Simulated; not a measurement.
**GaP: further runs on the relaxed cell**

This session takes GaP and sets out to relax it again with other functionals.

Method: DFT PBE, scalar-relativistic, plane waves, PAW.

1 further run of the same task is left out (set aside as unsound or not needed).

### Step 1. Starting point

Symmetry: P6_3mc, No. 186, hexagonal system. The conventional cell has a = 3.881 Å, b = 3.881 Å, c = 6.394 Å, α = 90.00°, β = 90.00°, γ = 120.00°. Ga (site symmetry 3m) is surrounded by 4 P at 2.38 to 2.39 Å. Around P (site symmetry 3m) lie 4 Ga at 2.38 to 2.39 Å.

Coordinates:

```
Ga P
1.0
     3.88110    0.00000    0.00000
    -1.94055    3.36113    0.00000
     0.00000    0.00000    6.39383
Ga P
2 2
Direct
  0.66667 0.33333 0.49995
  0.33333 0.66667 0.99995
  0.66667 0.33333 0.87405
  0.33333 0.66667 0.37405
```

It goes back to an entry of the Materials Project, which need not be the stable form.

It is the result of an earlier relaxation at this level (volume 20.85 Å³/atom; gap on the mesh: 1.29 eV).

### Step 2. The cell under PBEsol

Input file input.yaml:

```yaml
crystal:
  lattice:
    - [3.8810974657, 0.0, 0.0]
    - [-1.9405487328, 3.3611289999, 0.0]
    - [0.0, 0.0, 6.3938254019]
  atoms:
    - { symbol: Ga, position: [0.6666666667, 0.3333333333, 0.4999503396] }
    - { symbol: Ga, position: [0.3333333333, 0.6666666667, -4.96604e-05] }
    - { symbol: P, position: [0.6666666667, 0.3333333333, 0.8740496604] }
    - { symbol: P, position: [0.3333333333, 0.6666666667, 0.3740496604] }
basis:
  ecutwfc: 420
kpoints:
  mp_grid: { grid: [12, 12, 4] }
hamiltonian:
  xc: pbesol
scf:
  occupations: { method: gaussian, width: 0.02 }
output:
  forces: true
  stress: true
  eigenvalues: true
relax:
  adjacent_minimum: "off"
  f_tol: 0.005
  max_steps: 50
  cell: { stress_tol: 0.05 }
```

Launch:

```sh
$ dft run input.yaml --threads 1 --pin off --max-ram 2560MiB --backend cpu --events-out ev --progress --plain --runs-dir out
```

Standard output:

```text
Warning: RAYON_NUM_THREADS=1 ignored (pool sized by the plan → 1); use --threads N
Engine: dft, aarch64-unknown-linux-gnu
Pseudopotentials: kind: paw
Pseudopotential: Ga, paw, valence charge 13, recommended cutoff 420 eV (normal), Ga.paw
Pseudopotential: P, paw, valence charge 5, recommended cutoff 420 eV (normal), P.paw
Functional definition: PBEsol
  exchange = pbesol_x
  correlation = pbesol_c
Crystal: 4 atoms, lattice volume = 83.407 Å³
Basis set: ecut = 420 eV, 1665 PW (Γ), exchange–correlation on 54×54×90 points (8 copies of the dense FFT grid, shifted against one another)
Bands: 22, of which v1, the nominal top of the filled ones, is band 18 counted from 1 (17 counted from 0)
Symmetry: 12 space group operations
Space group: P63mc (ITA 186), of the structure as read, at distance tolerance 4.4e-5 Å
k-points: 57 of 576 (time reversal used)
Non-local potential: Ga, projectors of the file, l = 0: 2, l = 1: 2, l = 2: 3, l = 3: 1
Non-local potential: P, projectors of the file, l = 0: 2, l = 1: 2, l = 2: 2
PAW form: soft (Blöchl's): semilocal exchange-correlation on the pseudo side does not see the compensation charge
PAW frozen core: Ga, regenerated for the run's functional, and the local potential with it (the file was generated under x = pbe(κ = 0.804, μ = 0.2195149727645171), c = pbe(β = 0.06672455060314922))
PAW frozen core: P, regenerated for the run's functional, and the local potential with it (the file was generated under x = pbe(κ = 0.804, μ = 0.2195149727645171), c = pbe(β = 0.06672455060314922))
PAW one-centre angular grid: Ga, 590 points (default); XC on 64 Gauss nodes
PAW one-centre angular grid: P, 110 points (default); XC on 64 Gauss nodes
Initial density: superposition of atomic densities (neutral atoms: chi_scale 0, normalization atom), corrected by the library's trained network
Initial wavefunctions: pseudopotential atomic-orbital guess
Functional: x = pbesol(κ = 0.804, μ = 0.12345679012345678), c = pbesol(β = 0.046)
SCF iter   1: F=—  HF=-8968.065031 eV  |F-HF|=—  |Δ(HF+E_count)|=         —  Δρ=4.42e-3  dr2=2.70e-2  ethr=1.77e-3  ⟨swp⟩=6.7  Hψ=6466  notcnv=0
preconditioner: auto → Resta (q_TF=auto, 2.372 Å⁻¹)  ε∞=4.2  [insulator: Δε(μ)=1.146 eV  Ē_g=13.729 eV  σ=0.020 eV  W_gap=1.00  n_scr=22 (ndim 8)  ℏωp=24.4 eV  f_vac=0.026  D(μ)=0.00/eV (n_scr^D=0)  ε∞_Penn≈4.2]
SCF iter   2: F=—  HF=-8968.054756 eV  |F-HF|=—  |Δ(HF+E_count)|=   1.03e-2  Δρ=2.09e-3  dr2=5.12e-3  ethr=7.49e-5  ⟨swp⟩=2.3  Hψ=2205  notcnv=0
SCF iter   3: F=—  HF=-8968.053838 eV  |F-HF|=—  |Δ(HF+E_count)|=   9.17e-4  Δρ=7.67e-4  dr2=4.16e-4  ethr=1.42e-5  ⟨swp⟩=2.0  Hψ=2508  notcnv=0
SCF iter   4: F=—  HF=-8968.053626 eV  |F-HF|=—  |Δ(HF+E_count)|=   2.12e-4  Δρ=3.07e-4  dr2=1.34e-4  ethr=1.16e-6  ⟨swp⟩=2.0  Hψ=2363  notcnv=0
SCF iter   5: F=—  HF=-8968.053671 eV  |F-HF|=—  |Δ(HF+E_count)|=   4.51e-5  Δρ=9.81e-5  dr2=1.29e-5  ethr=3.72e-7  ⟨swp⟩=2.1  Hψ=1516  notcnv=0
SCF iter   6: F=—  HF=-8968.053683 eV  |F-HF|=—  |Δ(HF+E_count)|=   1.20e-5  Δρ=2.01e-5  dr2=3.94e-7  ethr=3.60e-8  ⟨swp⟩=2.0  Hψ=2302  notcnv=0
SCF iter   7: F=-8968.053684 eV  HF=-8968.053684 eV  |F-HF|=1.53e-8  |Δ(HF+E_count)|=   8.24e-7  Δρ=3.06e-6  dr2=1.00e-8  ethr=2.78e-10  ⟨swp⟩=7.2  Hψ=5650  notcnv=0
SCF 1 converged in 7 iterations: F = -8968.053684 eV  dr2 = 1.00e-8
relax step   1: F+E_penalty+E_count = -8968.05368425 eV  Δ(F+E_penalty+E_count) = +0.000e0 eV  max|allowed force component| = 4.453e-3 eV/Å  Δτ_max = 0.0000 Å  P = -2.877 GPa  Ω = 83.407 Å³  (7 SCF iters, dr2 threshold 1.00e-7 eV, accepted)
Crystal: 4 atoms, lattice volume = 81.173 Å³
Basis set: ecut = 420 eV, 1605 PW (Γ), exchange–correlation on 54×54×90 points (8 copies of the dense FFT grid, shifted against one another)
Initial density: handed on by an earlier stage of this run
Initial wavefunctions: those handed on with the density
iter 1 solved again at ethr=5.74e-6 eV; its pass at ethr=3.10e-3 eV (dr2=2.07e-3 eV) is discarded
SCF iter   1: F=—  HF=-8968.080736 eV  |F-HF|=—  |Δ(HF+E_count)|=         —  Δρ=1.34e-3  dr2=2.07e-3  ethr=5.74e-6  ⟨swp⟩=2.0  Hψ=7807  notcnv=0
preconditioner: auto → Resta (q_TF=auto, 2.383 Å⁻¹)  ε∞=4.2  [insulator: Δε(μ)=1.273 eV  Ē_g=13.832 eV  σ=0.020 eV  W_gap=1.00  n_scr=22 (ndim 8)  ℏωp=24.7 eV  f_vac=0.015  D(μ)=0.00/eV (n_scr^D=0)  ε∞_Penn≈4.2]
SCF iter   2: F=—  HF=-8968.080311 eV  |F-HF|=—  |Δ(HF+E_count)|=   4.25e-4  Δρ=7.25e-4  dr2=5.92e-4  ethr=5.74e-6  ⟨swp⟩=2.0  Hψ=1619  notcnv=0
SCF iter   3: F=—  HF=-8968.080234 eV  |F-HF|=—  |Δ(HF+E_count)|=   7.69e-5  Δρ=1.99e-4  dr2=3.61e-5  ethr=1.64e-6  ⟨swp⟩=2.8  Hψ=2174  notcnv=0
SCF iter   4: F=—  HF=-8968.080238 eV  |F-HF|=—  |Δ(HF+E_count)|=   3.84e-6  Δρ=1.14e-4  dr2=1.06e-5  ethr=1.00e-7  ⟨swp⟩=2.0  Hψ=2282  notcnv=0
SCF iter   5: F=—  HF=-8968.080236 eV  |F-HF|=—  |Δ(HF+E_count)|=   1.55e-6  Δρ=3.51e-5  dr2=1.07e-6  ethr=2.94e-8  ⟨swp⟩=2.0  Hψ=2270  notcnv=0
SCF iter   6: F=-8968.080238 eV  HF=-8968.080238 eV  |F-HF|=5.01e-8  |Δ(HF+E_count)|=   1.52e-6  Δρ=5.36e-6  dr2=2.47e-8  ethr=1.11e-9  ⟨swp⟩=7.0  Hψ=5654  notcnv=0
SCF 2 converged in 6 iterations: F = -8968.080238 eV  dr2 = 2.47e-8
relax step   2: F+E_penalty+E_count = -8968.08023786 eV  Δ(F+E_penalty+E_count) = -2.655e-2 eV  max|allowed force component| = 1.045e-4 eV/Å  Δτ_max = 0.0003 Å  P = -0.804 GPa  Ω = 81.173 Å³  energy of the carried Pulay correction = +5.262e-4 eV  (6 SCF iters, dr2 threshold 4.00e-7 eV, accepted)
Crystal: 4 atoms, lattice volume = 80.337 Å³
Basis set: ecut = 420 eV, 1581 PW (Γ), exchange–correlation on 54×54×90 points (8 copies of the dense FFT grid, shifted against one another)
iter 1 solved again at ethr=8.23e-7 eV; its pass at ethr=3.10e-3 eV (dr2=2.96e-4 eV) is discarded
SCF iter   1: F=—  HF=-8968.082489 eV  |F-HF|=—  |Δ(HF+E_count)|=         —  Δρ=5.30e-4  dr2=3.13e-4  ethr=8.23e-7  ⟨swp⟩=2.9  Hψ=7442  notcnv=0
preconditioner: auto → Resta (q_TF=auto, 2.387 Å⁻¹)  ε∞=4.2  [insulator: Δε(μ)=1.298 eV  Ē_g=13.870 eV  σ=0.020 eV  W_gap=1.00  n_scr=22 (ndim 8)  ℏωp=24.9 eV  f_vac=0.016  D(μ)=0.00/eV (n_scr^D=0)  ε∞_Penn≈4.2]
SCF iter   2: F=—  HF=-8968.082428 eV  |F-HF|=—  |Δ(HF+E_count)|=   6.09e-5  Δρ=2.85e-4  dr2=9.02e-5  ethr=8.23e-7  ⟨swp⟩=2.1  Hψ=1569  notcnv=0
SCF iter   3: F=—  HF=-8968.082418 eV  |F-HF|=—  |Δ(HF+E_count)|=   1.09e-5  Δρ=7.94e-5  dr2=5.57e-6  ethr=2.51e-7  ⟨swp⟩=2.9  Hψ=2216  notcnv=0
SCF iter   4: F=—  HF=-8968.082418 eV  |F-HF|=—  |Δ(HF+E_count)|=   3.61e-7  Δρ=4.46e-5  dr2=1.66e-6  ethr=1.55e-8  ⟨swp⟩=2.0  Hψ=2286  notcnv=0
SCF iter   5: F=-8968.082418 eV  HF=-8968.082418 eV  |F-HF|=1.97e-7  |Δ(HF+E_count)|=   1.09e-7  Δρ=1.36e-5  dr2=1.67e-7  ethr=1.11e-9  ⟨swp⟩=4.2  Hψ=6128  notcnv=0
SCF 3 converged in 5 iterations: F = -8968.082418 eV  dr2 = 1.67e-7
relax step   3: F+E_penalty+E_count = -8968.08241802 eV  Δ(F+E_penalty+E_count) = -2.180e-3 eV  max|allowed force component| = 6.084e-4 eV/Å  Δτ_max = 0.0005 Å  P = +0.055 GPa  Ω = 80.337 Å³  energy of the carried Pulay correction = +7.270e-4 eV  (5 SCF iters, dr2 threshold 4.00e-7 eV, accepted)
Crystal: 4 atoms, lattice volume = 80.390 Å³
iter 1 solved again at ethr=3.57e-9 eV; its pass at ethr=3.10e-3 eV (dr2=1.29e-6 eV) is discarded
SCF iter   1: F=—  HF=-8968.082412 eV  |F-HF|=—  |Δ(HF+E_count)|=         —  Δρ=4.56e-5  dr2=1.49e-6  ethr=3.57e-9  ⟨swp⟩=3.0  Hψ=7461  notcnv=0
preconditioner: auto → Resta (q_TF=auto, 2.386 Å⁻¹)  ε∞=4.2  [insulator: Δε(μ)=1.289 eV  Ē_g=13.869 eV  σ=0.020 eV  W_gap=1.00  n_scr=22 (ndim 8)  ℏωp=24.8 eV  f_vac=0.017  D(μ)=0.00/eV (n_scr^D=0)  ε∞_Penn≈4.2]
SCF iter   2: F=—  HF=-8968.082415 eV  |F-HF|=—  |Δ(HF+E_count)|=   2.82e-6  Δρ=2.38e-5  dr2=3.76e-7  ethr=3.57e-9  ⟨swp⟩=2.5  Hψ=1669  notcnv=0
SCF iter   3: F=—  HF=-8968.082415 eV  |F-HF|=—  |Δ(HF+E_count)|=   5.56e-8  Δρ=6.38e-6  dr2=2.17e-8  ethr=1.05e-9  ⟨swp⟩=2.1  Hψ=2192  notcnv=0
SCF iter   4: F=-8968.082415 eV  HF=-8968.082415 eV  |F-HF|=1.01e-9  |Δ(HF+E_count)|=   1.86e-8  Δρ=1.92e-6  dr2=3.30e-9  ethr=2.77e-11  ⟨swp⟩=6.1  Hψ=5850  notcnv=0
SCF 4 converged in 4 iterations: F = -8968.082415 eV  dr2 = 3.30e-9
relax step   4: F+E_penalty+E_count = -8968.08241493 eV  Δ(F+E_penalty+E_count) = +3.092e-6 eV  max|allowed force component| = 2.338e-4 eV/Å  Δτ_max = 0.0002 Å  P = -0.001 GPa  Ω = 80.390 Å³  energy of the carried Pulay correction = +7.142e-4 eV  (4 SCF iters, dr2 threshold 9.99e-9 eV, accepted)
Initial wavefunctions: pseudopotential atomic-orbital guess (no wavefunctions were taken with the density)
iter 1 solved again at ethr=6.17e-7 eV; its pass at ethr=3.10e-3 eV (dr2=2.22e-4 eV) is discarded
SCF iter   1: F=—  HF=-8968.081742 eV  |F-HF|=—  |Δ(HF+E_count)|=         —  Δρ=4.04e-5  dr2=3.48e-7  ethr=6.17e-7  ⟨swp⟩=3.6  Hψ=9958  notcnv=0
eigensolver tolerance schedule: the retry pair's looser diagonalisation over-reported the residual by 636.23 of it (diagonalisation noise at 0.14 of the residual, at the tolerance the schedule requests for it); recorded, not acted on — ethr = c·dr2/N_el stays at c = 1.0e-1
SCF iter   2: F=—  HF=-8968.081745 eV  |F-HF|=—  |Δ(HF+E_count)|=   2.93e-6  Δρ=3.50e-5  dr2=4.10e-7  ethr=9.68e-10  ⟨swp⟩=2.3  Hψ=2313  notcnv=0
SCF iter   3: F=—  HF=-8968.081745 eV  |F-HF|=—  |Δ(HF+E_count)|=   7.55e-8  Δρ=5.94e-6  dr2=8.89e-9  ethr=9.68e-10  ⟨swp⟩=2.0  Hψ=2103  notcnv=0
SCF iter   4: F=—  HF=-8968.081745 eV  |F-HF|=—  |Δ(HF+E_count)|=   3.97e-8  Δρ=1.02e-6  dr2=5.14e-10  ethr=2.47e-11  ⟨swp⟩=2.0  Hψ=2303  notcnv=0
SCF iter   5: F=—  HF=-8968.081745 eV  |F-HF|=—  |Δ(HF+E_count)|=   1.92e-9  Δρ=3.42e-7  dr2=4.63e-11  ethr=1.43e-12  ⟨swp⟩=2.0  Hψ=2313  notcnv=0
SCF iter   6: F=-8968.081745 eV  HF=-8968.081745 eV  |F-HF|=0.00e0  |Δ(HF+E_count)|=  8.00e-11  Δρ=7.42e-8  dr2=2.32e-12  ethr=1.00e-12  ⟨swp⟩=5.8  Hψ=5506  notcnv=0
SCF 5 converged in 6 iterations: F = -8968.081745 eV  dr2 = 2.32e-12
relax step   5: F+E_penalty+E_count = -8968.08174484 eV  Δ(F+E_penalty+E_count) = +6.701e-4 eV  max|allowed force component| = 2.276e-4 eV/Å  Δτ_max = 0.0000 Å  P = -0.004 GPa  Ω = 80.390 Å³  stress off target by 7.37e-3 GPa  SCF on the basis re-selected at this cell (its energy is not comparable with the rows above)  (6 SCF iters)
basis re-selected at this cell: Δ(F+E_penalty+E_count) = +6.701e-4 eV, ΔP = -0.003 GPa vs the last step (what re-selecting the basis moved, of the pressure what is left beyond the Pulay correction that the steps carried, after the strain that the cell walked since its last selection, with what the two solves' SCF thresholds leave and, on support functions, any second-order correction that the steps lacked; it is no measure of the basis error at this ecutwfc). This SCF's stress stands 7.37e-3 GPa from its target on what of the cell is left free (relax.cell.stress_tol is 5.00e-2 GPa) and its largest allowed force component is 2.28e-4 eV/Å (relax.f_tol is 5.00e-3 eV/Å): within both
SCF converged after 6 iterations
Free energy (F): -8968.081745 eV
Harris-Foulkes:  -8968.081745 eV  (|F-HF|=0.00e0)
Internal energy: -8968.081745 eV  (E = F + TS)
E sigma→0 (E₀):  -8968.081745 eV
Fermi energy:    7.829700 eV
--- Per-component energies (eV) ---
  E_band       = -118.147277
  E_kinetic    = 372.639925
  E_local      = -4398.994243  (includes V_loc(G=0)·N_el)
  E_nonlocal   = 920.264357
  E_hartree    = 2032.037582
  E_xc         = -259.520328
  E_vxc        = -238.256375  (∫ρ·V_xc dr)
  E_paw        = -5007.377241  (= ΣΔE_a)
  E_vpaw       = -837.875935  (= ΣTr[D̂ρ^β])
  E_aug_tail   = -0.000217  (compensation charges beyond the density's cutoff)
  E_ewald      = -2628.949728
  E_core_change = 1.818148  (= ΣΔE_core)
  E_smearing   = -0.000000  (= −TS)
  E_closure    = 0.000000  (closes the sum)
  Σ components = -8968.081745   (vs F -8968.081745, Δ=0.00e0)
--- Forces (eV/Å), atoms counted from 1 ---
  atom   1  Ga    -0.00000000    -0.00000000     0.00022761
  atom   2  Ga     0.00000000     0.00000000     0.00022761
  atom   3  P     -0.00000000    -0.00000000    -0.00022754
  atom   4  P      0.00000000     0.00000000    -0.00022754
  max |Σ_I F_I| component: 1.43e-7 eV/Å
--- Stress (GPa, compression-positive) ---
       -0.007375       0.000000       0.000000
       -0.000000      -0.007375       0.000000
        0.000000       0.000000       0.001815
  P = ⅓ Tr σ = -0.0043 GPa (-0.043 kbar)
--- Band table (eV; the first three rows and the last of 57) ---
  k-point 0: bands = ["-7.5712", "-7.4863", "-7.4816", "-7.4816", "-7.4669", "-7.4669", "-7.3943", "-7.3943", "-7.3733", "-7.3733", "-5.5019", "-3.4056", "0.3318", "5.9164", "5.9164", "6.9979", "7.1850", "7.1850", "8.4742", "9.0006", "10.7562", "10.7562"]
  k-point 1: bands = ["-7.5596", "-7.4998", "-7.4800", "-7.4800", "-7.4695", "-7.4695", "-7.3908", "-7.3908", "-7.3759", "-7.3759", "-5.2988", "-3.9085", "1.2084", "5.3545", "6.0656", "6.0656", "6.9484", "6.9484", "8.6774", "9.8597", "10.9694", "10.9694"]
  k-point 2: bands = ["-7.5306", "-7.5306", "-7.4753", "-7.4753", "-7.4753", "-7.4753", "-7.3829", "-7.3829", "-7.3829", "-7.3829", "-4.7208", "-4.7208", "3.1082", "3.1082", "6.4661", "6.4661", "6.4661", "6.4661", "9.2583", "9.2583", "11.5287", "11.5287"]
  k-point 56: bands = ["-7.5822", "-7.5822", "-7.4461", "-7.4461", "-7.4422", "-7.4422", "-7.3883", "-7.3883", "-7.3860", "-7.3860", "-2.6498", "-2.6498", "0.4042", "0.4042", "3.1239", "3.1239", "5.4084", "5.4084", "9.5772", "9.5772", "11.8687", "11.8687"]
--- Relaxed structure (4 steps of the walk, 4 accepted, 1 SCFs on fresh bases) ---
  F+E_penalty+E_count = -8968.08174484 eV   max|allowed force component| = 2.276e-4 eV/Å   (the final SCF, on the basis selected at the relaxed cell)
  cell:  # Å, volume = 80.3899 Å³
    - [3.833097828893766, -2.8510445816975665e-11, -1.1120087995234155e-33]
    - [-1.916548914422192, 3.319560095027234, 3.090741767748136e-34]
    - [-1.8319535060214224e-33, -4.6973166821062115e-34, 6.317876839654982]
  atoms:
    - { symbol: Ga, position: [0.6666666666666665, 0.33333333333333326, 0.5000445027798956] }
    - { symbol: Ga, position: [0.3333333333333333, 0.6666666666666665, 4.450277989563346e-5] }
    - { symbol: P, position: [0.6666666666666665, 0.33333333333333326, 0.8739554972201042] }
    - { symbol: P, position: [0.3333333333333333, 0.6666666666666665, 0.3739554972201043] }
```

Run time: 57 s. Hardware: 1 thread of Arm Neoverse V1, shared host; peak memory 0.37 GiB.

Relaxation path:

| step | energy from step 1 (eV/cell) | largest force component (eV/Å) | pressure (GPa) | volume (Å³) |
| --- | --- | --- | --- | --- |
| 1 | 0.0000 | 0.0045 | -2.88 | 83.41 |
| 2 | -0.0266 | 0.0001 | -0.80 | 81.17 |
| 3 | -0.0287 | 0.0006 | 0.06 | 80.34 |
| 4 | -0.0287 | 0.0002 | 0.00 | 80.39 |
| 5 | -0.0281 | 0.0002 | 0.00 | 80.39 |

Step 1 is the start. Step 5 repeats the geometry before it on a plane-wave basis chosen anew for that cell, so its energy need not be comparable with the rows above.

|  | before | after | change |
| --- | --- | --- | --- |
| a (Å) | 3.881 | 3.833 | -1.2 % |
| b (Å) | 3.881 | 3.833 | -1.2 % |
| c (Å) | 6.394 | 6.318 | -1.2 % |
| volume (Å³/atom) | 20.85 | 20.10 | -3.6 % |
| shortest distance (Å) | 2.381 | 2.352 | -1.2 % |
| space group (0.01 Å) | P6_3mc | P6_3mc | same |

The run keeps the 12 symmetry operations of the start, so it could not have lowered the symmetry.

(Continued in part 2 of 2.)
